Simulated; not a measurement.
# C3H8Cl3NSn: one molecule under many settings

How do the results and run time of C3H8Cl3NSn respond when the settings are drawn wide?

Program: an electronic-structure code, Gaussian basis. Level of theory: the settings change from run to run. These are calculated values, not measurements.

## 1. The molecule

The structure was relaxed beforehand with PBE0-D4 in a triple-zeta def2 set. Sn takes a core potential in def2 sets; no spin-orbit term is included.

16 atoms, charge 0, spin multiplicity 1.

Atoms are counted from 1 here; the program's logs count them from 0.

Bond lengths: C1–C2 1.512 Å, C1–H9 1.096 Å, C1–H10 1.091 Å, C1–H11 1.091 Å, C2–N3 1.454 Å, C2–H12 1.102 Å, C2–H13 1.098 Å, N3–C4 1.452 Å, N3–Sn5 2.003 Å, C4–H14 1.099 Å, C4–H15 1.091 Å, C4–H16 1.096 Å, Sn5–Cl6 2.301 Å, Sn5–Cl7 2.319 Å, Sn5–Cl8 2.305 Å. Angles: C2–C1–H9 112.1°, C2–C1–H10 111.2°, C2–C1–H11 110.1°, H9–C1–H10 108.4°, H9–C1–H11 106.4°, H10–C1–H11 108.5°, C1–C2–N3 113.2°, C1–C2–H12 109.9°, C1–C2–H13 109.2°, N3–C2–H12 111.4°, N3–C2–H13 106.5°, H12–C2–H13 106.3°, C2–N3–C4 112.5°, C2–N3–Sn5 117.6°, C4–N3–Sn5 116.7°, N3–C4–H14 113.3°, N3–C4–H15 111.0°, N3–C4–H16 108.7° and more.

## 2. r2SCANh/ANO-RCC-VTZP

Set apart from the defaults: D3(BJ) dispersion, high accuracy.

Contents of in.yaml:

```yaml
crystal:
  periodic: [false, false, false]
  atoms:
    - {symbol: C, position_ang: [-1.588612, 0.377483, -1.145238]}
    - {symbol: C, position_ang: [-1.166251, -0.144191, 0.209289]}
    - {symbol: N, position_ang: [0.192187, 0.229995, 0.569737]}
    - {symbol: C, position_ang: [0.549492, -0.198885, 1.909818]}
    - {symbol: Sn, position_ang: [1.606195, 0.052862, -0.837459]}
    - {symbol: Cl, position_ang: [1.587479, 1.798566, -2.335668]}
    - {symbol: Cl, position_ang: [1.466493, -1.892833, -2.091042]}
    - {symbol: Cl, position_ang: [3.669731, 0.089284, 0.189849]}
    - {symbol: H, position_ang: [-1.020319, -0.085153, -1.960155]}
    - {symbol: H, position_ang: [-1.462341, 1.459710, -1.208273]}
    - {symbol: H, position_ang: [-2.637967, 0.139724, -1.327913]}
    - {symbol: H, position_ang: [-1.308079, -1.235815, 0.251744]}
    - {symbol: H, position_ang: [-1.821411, 0.281412, 0.981023]}
    - {symbol: H, position_ang: [0.433486, -1.281185, 2.064545]}
    - {symbol: H, position_ang: [1.578617, 0.073645, 2.146314]}
    - {symbol: H, position_ang: [-0.101698, 0.312683, 2.627631]}
basis:
  gaussian: {orbitals: ANO-RCC-VTZP}
hamiltonian: {xc: {name: r2SCANh}, dispersion: d3bj}
accuracy: high
```

Run with:

```console
dft run in.yaml --threads 5 --pin off --events-out ev --progress --plain --max-ram 66560MiB --backend cuda --devices 0, --max-vram 37GiB
```

Output:

```text
Warning: the engine holds no damping parameters fitted to this dispersion correction and functional, so the run takes those fitted to r2scanh beside the three-body term, which d3bj leaves out (hamiltonian.dispersion, under Limitations)
Functional definition: r2SCANh
  name "r2SCANh"
  cite "Bursch, Neugebauer, Ehlert & Grimme, J. Chem. Phys. 156, 134105 (2022) doi:10.1063/5.0086040"
  cite "Furness, Kaplan, Ning, Perdew & Sun, J. Phys. Chem. Lett. 11, 8208 (2020) doi:10.1021/acs.jpclett.0c02405"
  cite "Furness, Kaplan, Ning, Perdew & Sun, J. Phys. Chem. Lett. 11, 9248 (2020) doi:10.1021/acs.jpclett.0c03077"
  parent r2scan
  parameter a = 0.1
  parameter k0 = 0.174
  parameter k1 = 0.065
  parameter a1 = 4.9479
  exchange = (1 - a)*r2scan_x(k0 = k0, k1 = k1, a1 = a1) + a*exact_x
  correlation = r2scan_c
7586 factors; integrals over basis functions are off by at most 5.0e-9 eV
mean field evaluation 1: about -210477.4965 eV, gradient 7.6e1 eV
mean field evaluation 2: about -210423.3010 eV, gradient 1.5e2 eV
mean field evaluation 4: about -210490.5437 eV, gradient 8.0e0 eV
mean field evaluation 8: about -210490.6922 eV, gradient 5.0e-1 eV
mean field evaluation 16: about -210490.8147 eV, gradient 3.2e-4 eV
mean field -210490.81472076 eV, -7735.3947651894 hartree, gradient 4.0e-8 eV, S^2 0.000000; 0 other end points of the search recorded, 0 dependent functions left out
reference -210490.81472321 eV, -7735.3947652795 hartree; 67, 67 occupied and 335, 335 virtual orbitals, 7586 factors
Total energy: -210491.00239578 eV, -7735.4016621190 hartree
Relativity: scalar
```

It took 91 s on 1 × H100 (card shared with other runs) with 5 threads of AMD EPYC 7R13, shared host; peak host memory 2.6 GiB.

## 3. PBE0/def2-mTZVP

Set apart from the defaults: coordinates scaled by 0.92.

Contents of in.yaml:

```yaml
crystal:
  periodic: [false, false, false]
  atoms:
    - {symbol: C, position_ang: [-1.461523, 0.347284, -1.053619]}
    - {symbol: C, position_ang: [-1.072951, -0.132656, 0.192546]}
    - {symbol: N, position_ang: [0.176812, 0.211596, 0.524158]}
    - {symbol: C, position_ang: [0.505532, -0.182974, 1.757033]}
    - {symbol: Sn, position_ang: [1.477700, 0.048633, -0.770462]}
    - {symbol: Cl, position_ang: [1.460480, 1.654681, -2.148815]}
    - {symbol: Cl, position_ang: [1.349173, -1.741406, -1.923759]}
    - {symbol: Cl, position_ang: [3.376152, 0.082141, 0.174661]}
    - {symbol: H, position_ang: [-0.938693, -0.078341, -1.803343]}
    - {symbol: H, position_ang: [-1.345354, 1.342933, -1.111611]}
    - {symbol: H, position_ang: [-2.426930, 0.128546, -1.221680]}
    - {symbol: H, position_ang: [-1.203433, -1.136949, 0.231604]}
    - {symbol: H, position_ang: [-1.675699, 0.258899, 0.902541]}
    - {symbol: H, position_ang: [0.398807, -1.178690, 1.899382]}
    - {symbol: H, position_ang: [1.452328, 0.067754, 1.974609]}
    - {symbol: H, position_ang: [-0.093563, 0.287668, 2.417421]}
basis:
  gaussian: {orbitals: def2-mTZVP}
hamiltonian: {xc: {name: PBE0}}
output: {forces: true}
```

Run with:

```console
dft run in.yaml --threads 5 --pin off --events-out ev --progress --plain --max-ram 66560MiB --backend cpu
```

Output, cut to the lines that bear on the results:

```text
Functional definition: PBE0
  name "PBE0"
  cite "Adamo & Barone, J. Chem. Phys. 110, 6158 (1999) doi:10.1063/1.478522"
  cite "Perdew, Burke & Ernzerhof, Phys. Rev. Lett. 77, 3865 (1996) doi:10.1103/PhysRevLett.77.3865"
  parent pbe
[...]
1956 factors; integrals over basis functions are off by at most 9.5e-4 eV
[...]
mean field -48114.82468142 eV, -1768.1871936426 hartree, gradient 2.7e-5 eV, S^2 0.000000; 0 other end points of the search recorded, 0 dependent functions left out
[...]
reference -48114.82472234 eV, -1768.1871951466 hartree; 53, 53 occupied and 149, 149 virtual orbitals, 1956 factors
Total energy: -48114.82472234 eV, -1768.1871951466 hartree
Atom 0 at    -1.461523     0.347284    -1.053619 Å, force    -0.579148     0.206660    -0.808158 eV/Å
Atom 1 at    -1.072951    -0.132656     0.192546 Å, force    -0.980087    -0.217376     0.336296 eV/Å
[...]
Atom 6 at     1.349173    -1.741406    -1.923759 Å, force    -0.264271    -4.129645    -2.578756 eV/Å
Atom 7 at     3.376152     0.082141     0.174661 Å, force     4.568951     0.055467     2.186911 eV/Å
Atom 8 at    -0.938693    -0.078341    -1.803343 Å, force     1.742856    -1.487562    -2.912044 eV/Å
Atom 9 at    -1.345354     1.342933    -1.111611 Å, force     0.362798     3.792756    -0.333031 eV/Å
Atom 10 at    -2.426930     0.128546    -1.221680 Å, force    -3.681521    -0.762204    -0.829350 eV/Å
Atom 11 at    -1.203433    -1.136949     0.231604 Å, force    -0.625646    -3.825689     0.249725 eV/Å
Atom 12 at    -1.675699     0.258899     0.902541 Å, force    -2.532801     1.286378     2.642378 eV/Å
Atom 13 at     0.398807    -1.178690     1.899382 Å, force    -0.365061    -3.787611     0.713128 eV/Å
Atom 14 at     1.452328     0.067754     1.974609 Å, force     3.556225     0.862531     1.198201 eV/Å
Atom 15 at    -0.093563     0.287668     2.417421 Å, force    -2.136314     1.643740     2.804515 eV/Å
Dipole moment:    -0.456472    -0.056117     0.332357 e Å
```

Run time: 8.5 s. Hardware: 5 threads of AMD EPYC 7R13, shared host; peak memory 0.79 GiB.

Largest force 5.216 eV/Å, dipole 2.73 D.

## 4. SPW92/ANO-RCC-VTZP

This run has multiplicity 3, restricted open-shell orbitals, a point charge of 1.00 e beside it.

Contents of in.yaml:

```yaml
crystal:
  periodic: [false, false, false]
  atoms:
    - {symbol: C, position_ang: [-1.588612, 0.377483, -1.145238]}
    - {symbol: C, position_ang: [-1.166251, -0.144191, 0.209289]}
    - {symbol: N, position_ang: [0.192187, 0.229995, 0.569737]}
    - {symbol: C, position_ang: [0.549492, -0.198885, 1.909818]}
    - {symbol: Sn, position_ang: [1.606195, 0.052862, -0.837459]}
    - {symbol: Cl, position_ang: [1.587479, 1.798566, -2.335668]}
    - {symbol: Cl, position_ang: [1.466493, -1.892833, -2.091042]}
    - {symbol: Cl, position_ang: [3.669731, 0.089284, 0.189849]}
    - {symbol: H, position_ang: [-1.020319, -0.085153, -1.960155]}
    - {symbol: H, position_ang: [-1.462341, 1.459710, -1.208273]}
    - {symbol: H, position_ang: [-2.637967, 0.139724, -1.327913]}
    - {symbol: H, position_ang: [-1.308079, -1.235815, 0.251744]}
    - {symbol: H, position_ang: [-1.821411, 0.281412, 0.981023]}
    - {symbol: H, position_ang: [0.433486, -1.281185, 2.064545]}
    - {symbol: H, position_ang: [1.578617, 0.073645, 2.146314]}
    - {symbol: H, position_ang: [-0.101698, 0.312683, 2.627631]}
basis:
  gaussian: {orbitals: ANO-RCC-VTZP, point_charges: [{charge: 1.00, position_ang: [8.564, 0.557, 0.014]}]}
magnetization: {spin_polarized: false, initial_magnetization: 2}
hamiltonian: {xc: {name: SPW92}}
```

Run with:

```console
dft run in.yaml --threads 5 --pin off --events-out ev --progress --plain --max-ram 66560MiB --backend cuda --devices 0, --max-vram 37GiB
```

Output, cut to the lines that bear on the results:

```text
Functional definition: SPW92
  name "SPW92"
  cite "Dirac, Proc. Camb. Phil. Soc. 26, 376 (1930) doi:10.1017/S0305004100016108"
  cite "Slater, Phys. Rev. 81, 385 (1951) doi:10.1103/PhysRev.81.385"
  cite "Perdew & Wang, Phys. Rev. B 45, 13244 (1992) doi:10.1103/PhysRevB.45.13244"
[...]
2963 factors; their error is unknown
[...]
mean field -210164.37749469 eV, -7723.3984183985 hartree, gradient 3.3e-6 eV, S^2 2.000000; 12 other end points of the search recorded, 0 dependent functions left out
reference -210164.37757739 eV, -7723.3984214375 hartree; 68, 66 occupied and 334, 336 virtual orbitals, 2963 factors
Total energy: -210164.37757739 eV, -7723.3984214375 hartree
Relativity: scalar
```

Wall time 43 s (1 × H100 (card shared with other runs) with 5 threads of AMD EPYC 7R13, shared host); peak host memory 1.3 GiB.

## 5. wB97M-V/def2-TZVPD

Options: charge +1, multiplicity 2, restricted open-shell orbitals, high accuracy.

in.yaml, as its differences from that of step 4:

```diff
@@ -20,4 +20,6 @@
 basis:
-  gaussian: {orbitals: ANO-RCC-VTZP, point_charges: [{charge: 1.00, position_ang: [8.564, 0.557, 0.014]}]}
-magnetization: {spin_polarized: false, initial_magnetization: 2}
-hamiltonian: {xc: {name: SPW92}}
+  gaussian: {orbitals: def2-TZVPD}
+total_charge: 1
+magnetization: {spin_polarized: false, initial_magnetization: 1}
+hamiltonian: {xc: {name: wB97M-V}}
+accuracy: high
```

The command is unchanged.

Output, cut to the lines that bear on the results:

```text
Functional definition: wB97M-V
  name "wB97M-V"
  cite "Mardirossian & Head-Gordon, J. Chem. Phys. 144, 214110 (2016) doi:10.1063/1.4952647"
  cite "Becke, J. Chem. Phys. 107, 8554 (1997) doi:10.1063/1.475007"
  cite "Vydrov & Van Voorhis, J. Chem. Phys. 133, 244103 (2010) doi:10.1063/1.3521275"
  # Of w^i u^j: cxij and so on, Table III.
[...]
  gx(w, u) = 1 - cx + cx01*u + cx10*w
  gss(w, u) = css00 + css04*u^4 + css10*w + css20*w^2 + css43*w^4*u^3
  gos(w, u) = cos00 + cos10*w + (cos20 + cos21*u)*w^2 + (cos60 + cos61*u)*w^6
[...]
      + integral(e_c_pw_mod_opposite_spin*gos(b97_w_opposite, b97_u_opposite)) + vv10(b, c)
6830 factors; integrals over basis functions are off by at most 4.6e-8 eV
1000 factors; integrals over basis functions are off by at most 2.4e-9 eV
[...]
mean field -48123.56457678 eV, -1768.5083788732 hartree, gradient 3.2e-8 eV, S^2 0.750000; 0 other end points of the search recorded, 0 dependent functions left out
reference -48123.56458654 eV, -1768.5083792317 hartree; 53, 52 occupied and 361, 362 virtual orbitals, 6830 factors
Total energy: -48123.56458654 eV, -1768.5083792317 hartree
```

Run time: 39 s. Hardware: 1 × H100 (card shared with other runs) with 5 threads of AMD EPYC 7R13, shared host; peak host memory 2.8 GiB.

(Continued in part 2 of 2.)
